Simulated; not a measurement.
**Fe2O3: structure and electronic properties**

Aim: for Fe2O3, relax cell and atoms and compute bands, density of states and charges.

Method: DFT PBEsol, scalar-relativistic, plane waves, PAW.

## (1) The structure to begin with

It takes space group R-3c (No. 167, trigonal). Conventional cell: a = 5.038 Å, b = 5.038 Å, c = 13.772 Å, α = 90.00°, β = 90.00°, γ = 120.00°. Fe (site symmetry 3) has 6 O at 1.95 to 2.12 Å as nearest neighbours. O (site symmetry 2) has 4 Fe at 1.95 to 2.12 Å as nearest neighbours.

Coordinates:

```
CELL_PARAMETERS angstrom
2.51900 1.45435 4.59067
-2.51900 1.45435 4.59067
0.00000 -2.90869 4.59067
ATOMIC_POSITIONS crystal
Fe 0.35530 0.35530 0.35530
Fe 0.14470 0.14470 0.14470
Fe 0.64470 0.64470 0.64470
Fe 0.85530 0.85530 0.85530
O 0.55590 0.94410 0.25000
O 0.25000 0.55590 0.94410
O 0.94410 0.25000 0.55590
O 0.44410 0.05590 0.75000
O 0.75000 0.44410 0.05590
O 0.05590 0.75000 0.44410
```

The structure comes from the Crystallography Open Database.

(A quick probe on a coarse mesh, which set the mesh and smearing, is not shown.)

## (3) Rough relaxation on the coarse mesh

input.yaml

```yaml
crystal:
  lattice:
    - [2.519, 1.4543453281, 4.5906666667]
    - [-2.519, 1.4543453281, 4.5906666667]
    - [0.0, -2.9086906562, 4.5906666667]
  atoms:
    - { symbol: Fe, position: [0.3553, 0.3553, 0.3553], spin: 3.15 }
    - { symbol: Fe, position: [0.1447, 0.1447, 0.1447], spin: 3.15 }
    - { symbol: Fe, position: [0.6447, 0.6447, 0.6447], spin: 3.15 }
    - { symbol: Fe, position: [0.8553, 0.8553, 0.8553], spin: 3.15 }
    - { symbol: O, position: [0.5559, 0.9441, 0.25], spin: 0.17 }
    - { symbol: O, position: [0.25, 0.5559, 0.9441], spin: 0.17 }
    - { symbol: O, position: [0.9441, 0.25, 0.5559], spin: 0.17 }
    - { symbol: O, position: [0.4441, 0.0559, 0.75], spin: 0.17 }
    - { symbol: O, position: [0.75, 0.4441, 0.0559], spin: 0.17 }
    - { symbol: O, position: [0.0559, 0.75, 0.4441], spin: 0.17 }
basis:
  ecutwfc: 420
kpoints:
  mp_grid: { grid: [6, 6, 6] }
hamiltonian:
  xc: pbesol
scf:
  occupations: { method: gaussian, width: 0.1 }
output:
  forces: true
  stress: true
  eigenvalues: true
  populations: true
magnetization:
  spin_polarized: true
relax:
  adjacent_minimum: "off"
  f_tol: 0.05
  max_steps: 80
  cell: { stress_tol: 0.5 }
```

Launch:

```sh
> dft run input.yaml --threads 2 --pin off --max-ram 5120MiB --backend cpu --events-out ev --progress --plain --runs-dir out
```

Further runs follow: full relaxation; electronic structure at the relaxed geometry.

**Question.** What will these runs give? Wanted: relaxed cell; volume; formation energy; total moment; gap; states at the Fermi level; Bader charges.

The runs gave:

| quantity | value |
| --- | --- |
| relaxed cell (conventional) | a = 4.698 Å, b = 4.698 Å, c = 13.188 Å, α = 90.00°, β = 90.00°, γ = 120.00° |
| space group (0.01 Å) | R-3c (No. 167) |
| volume | 8.40 Å³/atom |
| formation energy (elements from runs with the same settings, not shown) | -1.31 eV/atom |
| total moment | 4.00 μB/cell |
| gap | none (metal) |
| states at the Fermi level | 10.83 per eV per cell |
| Bader charges | Fe +1.45, O -0.97 e |

In words: Relaxation lowered the volume by 16.7 %. A change this large, from a start under high stress, points beyond the functional: the entry may be disordered, lack atoms or hold sites in another order than in this ordered cell, or the electronic state differs. A measured lattice constant a of Fe2O3 is 5.0351 Å (quoted in “Strong shape dependence of the Morin transition in alpha-Fe2O3 single-crystalline nanostructures”, 2013, arxiv:1310.0813); the calculated 4.698 Å misses it by -6.7 %. So large a difference can come from the functional (as between layers that it hardly binds), but also from another choice of axes, another phase or a misread value. 2 values of this kind are on record (5.0351 to 5.038 Å); this one was drawn at random. 1 more, off the median of the measured values, is set aside. Against the measured lattice constant c of Fe2O3, 13.7438 Å (powder; quoted in “The Relationship between the Structural Characteristics of α-Fe2O3 Catalysts and Their Lattice Oxygen Reactivity Regarding Hydrogen”, 2023, pmc:10304495), the calculated 13.188 Å is off by -4.0 %. 3 values of this kind are on record (13.7438 to 13.77 Å); this one was drawn at random among those near their median, those with a stated uncertainty first. That is the cell relaxed with PBEsol, without thermal expansion or zero-point motion. There is no gap at this level. Of the projected weight within 0.25 eV of the Fermi level, the largest part is Fe 3d (88 %). Charge transfer between the atoms is strong (Bader charges up to 1.5 e).

**Sources of the measured values.**

“Strong shape dependence of the Morin transition in alpha-Fe2O3 single-crystalline nanostructures”, 2013, arxiv:1310.0813 quotes, for a bulk crystal of Fe2O3: lattice constant a 5.0351 Å.

From “The Relationship between the Structural Characteristics of α-Fe2O3 Catalysts and Their Lattice Oxygen Reactivity Regarding Hydrogen”, 2023, pmc:10304495, for a powder of Fe2O3: lattice constant c 13.7438 ± 0.0001 Å.

Timing: 4 timed runs behind this (inputs of 10 atoms) took 10 s to 2.4 min of wall time each, on 2 threads of AMD EPYC 9R45 (Zen 5). For example: PBEsol single point, 10 s; PBEsol cell relaxation (2 runs), 88 s each. The times give a sense of scale, and aren't a controlled comparison. The hosts were shared, so the times are rough. The program was a development build.
